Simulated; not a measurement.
# SiGe2H+ (quintet): the correlation ladder, cc-pVDZ, part 2 of 2

Gaussian basis; cc-pVDZ, core rule «outside noble gas», up to 33 orbitals frozen. Earlier steps stand in the parts before.

### Step 7. CCSDT(Q) on ROHF

in.yaml reads:

```yaml
crystal:
  periodic: [false, false, false]
  atoms:
    - {symbol: Ge, position_ang: [-0.000015, -0.338275, 2.950562]}
    - {symbol: Ge, position_ang: [-0.000058, -0.237035, 0.556558]}
    - {symbol: Si, position_ang: [-0.000003, -0.479908, -1.765641]}
    - {symbol: H, position_ang: [0.000075, 1.055218, -1.741479]}
basis:
  gaussian: {orbitals: cc-pVDZ}
total_charge: 1
magnetization: {spin_polarized: false, initial_magnetization: 4}
correlation: {method: ccsdt_q, electrons: outside_noble_gas}
```

The run is started by

```console
dft run in.yaml --threads 1 --pin off --events-out ev --progress --plain --max-ram 2393MiB
```

The program printed:

```text
Functional definition: HF
  name "HF"
  cite "Fock, Z. Phys. 61, 126 (1930) doi:10.1007/BF01340294"
  parent pbe
  exchange = exact_x
  correlation = 0
1513 factors; integrals over basis functions are off by at most 1.9e-7 eV
mean field evaluation 1: about -120812.3628 eV, gradient 9.3e0 eV
mean field evaluation 2: about -120812.3701 eV, gradient 9.3e0 eV
mean field evaluation 4: about -120813.3737 eV, gradient 1.7e0 eV
mean field evaluation 8: about -120813.4890 eV, gradient 7.5e-1 eV
mean field evaluation 16: about -120813.7103 eV, gradient 2.5e-6 eV
mean field evaluation 32: about -120813.3522 eV, gradient 6.7e-1 eV
mean field evaluation 64: about -120813.3488 eV, gradient 4.9e-1 eV
mean field evaluation 96: about -120813.3947 eV, gradient 7.6e-1 eV
mean field evaluation 128: about -120813.6951 eV, gradient 5.8e-1 eV
mean field evaluation 160: about -120813.7100 eV, gradient 8.5e-2 eV
mean field evaluation 192: about -120812.4563 eV, gradient 9.1e-4 eV
mean field evaluation 224: about -120811.5588 eV, gradient 2.0e-2 eV
mean field evaluation 256: about -120812.4507 eV, gradient 2.1e-2 eV
mean field evaluation 288: about -120810.1573 eV, gradient 1.5e-3 eV
mean field evaluation 320: about -120811.1513 eV, gradient 8.3e-1 eV
mean field evaluation 352: about -120810.7849 eV, gradient 1.5e-1 eV
mean field evaluation 384: about -120809.0184 eV, gradient 3.5e0 eV
mean field evaluation 416: about -120813.0884 eV, gradient 5.2e0 eV
mean field evaluation 448: about -120811.0698 eV, gradient 1.2e0 eV
mean field evaluation 480: about -120811.2321 eV, gradient 1.5e0 eV
mean field evaluation 512: about -120810.3652 eV, gradient 5.6e0 eV
mean field evaluation 544: about -120811.2105 eV, gradient 4.9e-4 eV
mean field -120813.71030910 eV, -4439.8219633852 hartree, gradient 4.0e-6 eV, S^2 6.000000; 19 other end points of the search recorded, 0 dependent functions left out
mean field evaluation 576: about -120812.9167 eV, gradient 4.4e0 eV
determinant -120813.71030910 eV, -4439.8219633852 hartree, with singles and doubles -120819.94037908 eV, -4440.0509142342 hartree
determinant -120812.45626406 eV, -4439.7758780801 hartree, with singles and doubles -120818.67453176 eV, -4440.0043952034 hartree
determinant -120812.45079501 eV, -4439.7756770962 hartree, with singles and doubles -120818.73103235 eV, -4440.0064715616 hartree
determinant -120812.43511646 eV, -4439.7751009203 hartree, with singles and doubles -120818.74007933 eV, -4440.0068040321 hartree
determinant -120811.55881299 eV, -4439.7428973618 hartree, with singles and doubles -120817.40182492 eV, -4439.9576240896 hartree
determinant -120811.21050970 eV, -4439.7300974517 hartree, with singles and doubles -120817.98820843 eV, -4439.9791732861 hartree
determinant -120811.05136079 eV, -4439.7242488374 hartree, with singles and doubles -120818.01872886 eV, -4439.9802948913 hartree
determinant -120810.88528300 eV, -4439.7181455910 hartree, with singles and doubles -120817.35251103 eV, -4439.9558118376 hartree
determinant -120810.78350984 eV, -4439.7144054965 hartree, with singles and doubles -120817.66549580 eV, -4439.9673138158 hartree
33 core orbitals not correlated: weight in the atoms' cores, before any rotation towards them, 1.000 or more for the frozen orbitals, at most 0.000 for the correlated occupied ones
reference -120813.71030910 eV, -4439.8219633852 hartree; 8, 4 occupied and 36, 40 virtual orbitals, 1513 factors
second order -4.93382665 eV of doubles, -0.07968127 eV of singles
cycle   1  -5.76560514 eV  change   -7.5e-1 eV  update   1.2e-1
cycle   2  -6.26213258 eV  change   -5.0e-1 eV  update   6.6e-2
cycle   3  -6.55459347 eV  change   -2.9e-1 eV  update   5.1e-2
cycle   4  -6.56904357 eV  change   -1.4e-2 eV  update   3.4e-2
cycle   5  -6.62634393 eV  change   -5.7e-2 eV  update   2.9e-2
cycle   6  -6.68157801 eV  change   -5.5e-2 eV  update   2.0e-2
cycle   7  -6.69591928 eV  change   -1.4e-2 eV  update   1.4e-2
cycle   8  -6.71392028 eV  change   -1.8e-2 eV  update   8.5e-3
cycle   9  -6.72703268 eV  change   -1.3e-2 eV  update   4.7e-3
cycle  10  -6.72461075 eV  change    2.4e-3 eV  update   2.5e-3
cycle  11  -6.72618079 eV  change   -1.6e-3 eV  update   1.5e-3
cycle  12  -6.72639859 eV  change   -2.2e-4 eV  update   7.1e-4
cycle  13  -6.72669025 eV  change   -2.9e-4 eV  update   4.1e-4
cycle  14  -6.72700362 eV  change   -3.1e-4 eV  update   2.0e-4
cycle  15  -6.72698966 eV  change    1.4e-5 eV  update   1.1e-4
cycle  16  -6.72700907 eV  change   -1.9e-5 eV  update   7.1e-5
cycle  17  -6.72702557 eV  change   -1.6e-5 eV  update   3.8e-5
cycle  18  -6.72705836 eV  change   -3.3e-5 eV  update   2.3e-5
cycle  19  -6.72708487 eV  change   -2.7e-5 eV  update   1.4e-5
cycle  20  -6.72710320 eV  change   -1.8e-5 eV  update   9.5e-6
cycle  21  -6.72710584 eV  change   -2.6e-6 eV  update   5.7e-6
cycle  22  -6.72710463 eV  change    1.2e-6 eV  update   3.2e-6
cycle  23  -6.72710450 eV  change    1.4e-7 eV  update   2.0e-6
cycle  24  -6.72710536 eV  change   -8.7e-7 eV  update   1.1e-6
cycle  25  -6.72710679 eV  change   -1.4e-6 eV  update   7.0e-7
cycle  26  -6.72710709 eV  change   -3.0e-7 eV  update   4.1e-7
perturbative correction -0.04395546 eV, -0.0016153334 hartree
Total energy: -120820.48137165 eV, -4440.0707953445 hartree
```

Wall time 3.8 min (1 thread of Arm Neoverse V1, shared host); peak memory 0.83 GiB.

From the report: correlation -6.7711 eV; T1 0.093; largest double amplitude 0.16.

### Step 8. CCSDT(Q) on UHF

in.yaml: that of step 7 with these lines changed.

```diff
@@ -10,3 +10,3 @@
 total_charge: 1
-magnetization: {spin_polarized: false, initial_magnetization: 4}
+magnetization: {spin_polarized: true, initial_magnetization: 4}
 correlation: {method: ccsdt_q, electrons: outside_noble_gas}
```

Same command.

The program printed:

```text
Functional definition: HF
  name "HF"
  cite "Fock, Z. Phys. 61, 126 (1930) doi:10.1007/BF01340294"
  parent pbe
  exchange = exact_x
  correlation = 0
1513 factors; integrals over basis functions are off by at most 1.9e-7 eV
mean field evaluation 1: about -120812.3560 eV, gradient 8.8e0 eV
mean field evaluation 2: about -120812.3639 eV, gradient 8.8e0 eV
mean field evaluation 4: about -120813.5665 eV, gradient 1.8e0 eV
mean field evaluation 8: about -120813.7433 eV, gradient 4.3e-1 eV
mean field evaluation 16: about -120813.8592 eV, gradient 1.3e-4 eV
mean field evaluation 32: about -120813.8494 eV, gradient 5.3e-1 eV
mean field evaluation 64: about -120813.8156 eV, gradient 7.1e-1 eV
mean field evaluation 96: about -120812.6946 eV, gradient 2.2e-1 eV
mean field evaluation 128: about -120811.8929 eV, gradient 8.3e-2 eV
mean field evaluation 160: about -120812.2039 eV, gradient 2.4e-3 eV
mean field evaluation 192: about -120811.6549 eV, gradient 6.5e-3 eV
mean field evaluation 224: about -120810.9797 eV, gradient 5.1e-3 eV
mean field evaluation 256: about -120811.1436 eV, gradient 6.4e-2 eV
mean field evaluation 288: about -120812.7137 eV, gradient 2.8e-2 eV
mean field -120813.85923987 eV, -4439.8274364900 hartree, gradient 2.1e-6 eV, S^2 6.027542; 15 other end points of the search recorded, 0 dependent functions left out
determinant -120813.85923987 eV, -4439.8274364900 hartree, with singles and doubles -120819.94702228 eV, -4440.0511583675 hartree
determinant -120812.71996790 eV, -4439.7855690176 hartree, with singles and doubles -120818.76376112 eV, -4440.0076743216 hartree
determinant -120812.20386572 eV, -4439.7666026123 hartree, with singles and doubles -120818.06403738 eV, -4439.9819599485 hartree
determinant -120811.89358499 eV, -4439.7552000059 hartree, with singles and doubles -120817.42390252 eV, -4439.9584354263 hartree
determinant -120811.65491607 eV, -4439.7464290848 hartree, with singles and doubles -120817.38790500 eV, -4439.9571125421 hartree
determinant -120811.14334037 eV, -4439.7276290245 hartree, with singles and doubles -120816.76176215 eV, -4439.9341022167 hartree
determinant -120810.97971375 eV, -4439.7216158573 hartree, with singles and doubles -120817.72336528 eV, -4439.9694404798 hartree
33 core orbitals not correlated: weight in the atoms' cores, before any rotation towards them, 1.000 or more for the frozen orbitals, at most 0.000 for the correlated occupied ones
reference -120813.85923987 eV, -4439.8274364900 hartree; 8, 4 occupied and 36, 40 virtual orbitals, 1513 factors
second order -4.81841790 eV of doubles, -0.00000000 eV of singles
cycle   1  -5.58497124 eV  change   -7.7e-1 eV  update   1.2e-1
cycle   2  -6.10228061 eV  change   -5.2e-1 eV  update   6.7e-2
cycle   3  -6.40168144 eV  change   -3.0e-1 eV  update   5.3e-2
cycle   4  -6.42351360 eV  change   -2.2e-2 eV  update   3.4e-2
cycle   5  -6.48127043 eV  change   -5.8e-2 eV  update   2.9e-2
cycle   6  -6.53405525 eV  change   -5.3e-2 eV  update   2.0e-2
cycle   7  -6.54991179 eV  change   -1.6e-2 eV  update   1.4e-2
cycle   8  -6.56979239 eV  change   -2.0e-2 eV  update   9.3e-3
cycle   9  -6.58611540 eV  change   -1.6e-2 eV  update   5.3e-3
cycle  10  -6.58398970 eV  change    2.1e-3 eV  update   3.0e-3
cycle  11  -6.58642004 eV  change   -2.4e-3 eV  update   1.7e-3
cycle  12  -6.58669661 eV  change   -2.8e-4 eV  update   8.5e-4
cycle  13  -6.58698443 eV  change   -2.9e-4 eV  update   4.9e-4
cycle  14  -6.58734232 eV  change   -3.6e-4 eV  update   2.5e-4
cycle  15  -6.58733365 eV  change    8.7e-6 eV  update   1.4e-4
cycle  16  -6.58735088 eV  change   -1.7e-5 eV  update   8.8e-5
cycle  17  -6.58736607 eV  change   -1.5e-5 eV  update   5.2e-5
cycle  18  -6.58740872 eV  change   -4.3e-5 eV  update   3.5e-5
cycle  19  -6.58744897 eV  change   -4.0e-5 eV  update   2.3e-5
cycle  20  -6.58748464 eV  change   -3.6e-5 eV  update   1.6e-5
cycle  21  -6.58749836 eV  change   -1.4e-5 eV  update   9.9e-6
cycle  22  -6.58750273 eV  change   -4.4e-6 eV  update   5.7e-6
cycle  23  -6.58750618 eV  change   -3.5e-6 eV  update   3.5e-6
cycle  24  -6.58750851 eV  change   -2.3e-6 eV  update   1.9e-6
cycle  25  -6.58751141 eV  change   -2.9e-6 eV  update   1.2e-6
cycle  26  -6.58751180 eV  change   -3.9e-7 eV  update   7.1e-7
perturbative correction -0.04745423 eV, -0.0017439108 hartree
Total energy: -120820.49420590 eV, -4440.0712669944 hartree
```

Wall time 2.9 min (1 thread of Arm Neoverse V1, shared host); peak memory 0.71 GiB.

From the report: ⟨S²⟩ of the determinant 6.028 (pure quintet: 6.00); correlation -6.6350 eV; T1 0.093; largest double amplitude 0.16.

### Step 9. All levels against the top one

No level here is safe as a reference; RCCSDT(Q) serves as a yardstick only. Rows without a time are mean-field rows or come out of runs for another level: lower rungs of the coupled-cluster runs, or the Hartree-Fock search.

Differences are taken before rounding.

| method | energy from the lowest ROHF (kJ/mol) | from RCCSDT(Q) (kJ/mol) | time |
| --- | --- | --- | --- |
| ROHF | 0.0 | +653.3 |  |
| UHF | -14.4 | +638.9 |  |
| RMP2 | -483.7 | +169.6 |  |
| UMP2 | -479.3 | +174.0 |  |
| CISD | -539.8 | +113.6 | 35 s |
| RCCSD | -604.4 | +49.0 |  |
| UCCSD | -605.2 | +48.1 |  |
| RCCSD(T) | -639.7 | +13.7 | 72 s |
| UCCSD(T) | -640.0 | +13.3 | 43 s |
| BCCD(T) | -642.1 | +11.2 | 74 s |
| RCCSDT | -649.1 | +4.2 |  |
| UCCSDT | -650.0 | +3.3 |  |
| RCCSDT(Q) | -653.3 | 0 | 3.8 min |
| UCCSDT(Q) | -654.6 | -1.2 | 2.9 min |

Among the levels timed on like hardware and quicker than the yardstick, those that no quicker one beats, quickest first: CISD (35 s, +113.6 kJ/mol); UCCSD(T) (43 s, +13.3 kJ/mol); BCCD(T) (74 s, +11.2 kJ/mol); UCCSDT(Q) (2.9 min, -1.2 kJ/mol).

### Step 10. Results

The summary covers parts 1 to 2.

| quantity | value |
| --- | --- |
| RCCSDT(Q) from the ROHF energy | -6.7712 eV |
| RMP2 from RCCSDT(Q) | +169.6 kJ/mol |
| UMP2 from RCCSDT(Q) | +174.0 kJ/mol |
| RCCSD from RCCSDT(Q) | +49.0 kJ/mol |
| RCCSD(T) from RCCSDT(Q) | +13.7 kJ/mol |
| UCCSD(T) from RCCSDT(Q) | +13.3 kJ/mol |
| UCCSDT(Q) from RCCSDT(Q) | -1.2 kJ/mol |
| T1 diagnostic | 0.071 |

**Reading.** RCCSD(T) misses by +13.7 kJ/mol, 2.1 % of the correlation energy. Warnings: large T1 diagnostic.

With open shells the CI space here admits some higher excitations, so it is larger than plain CISD.
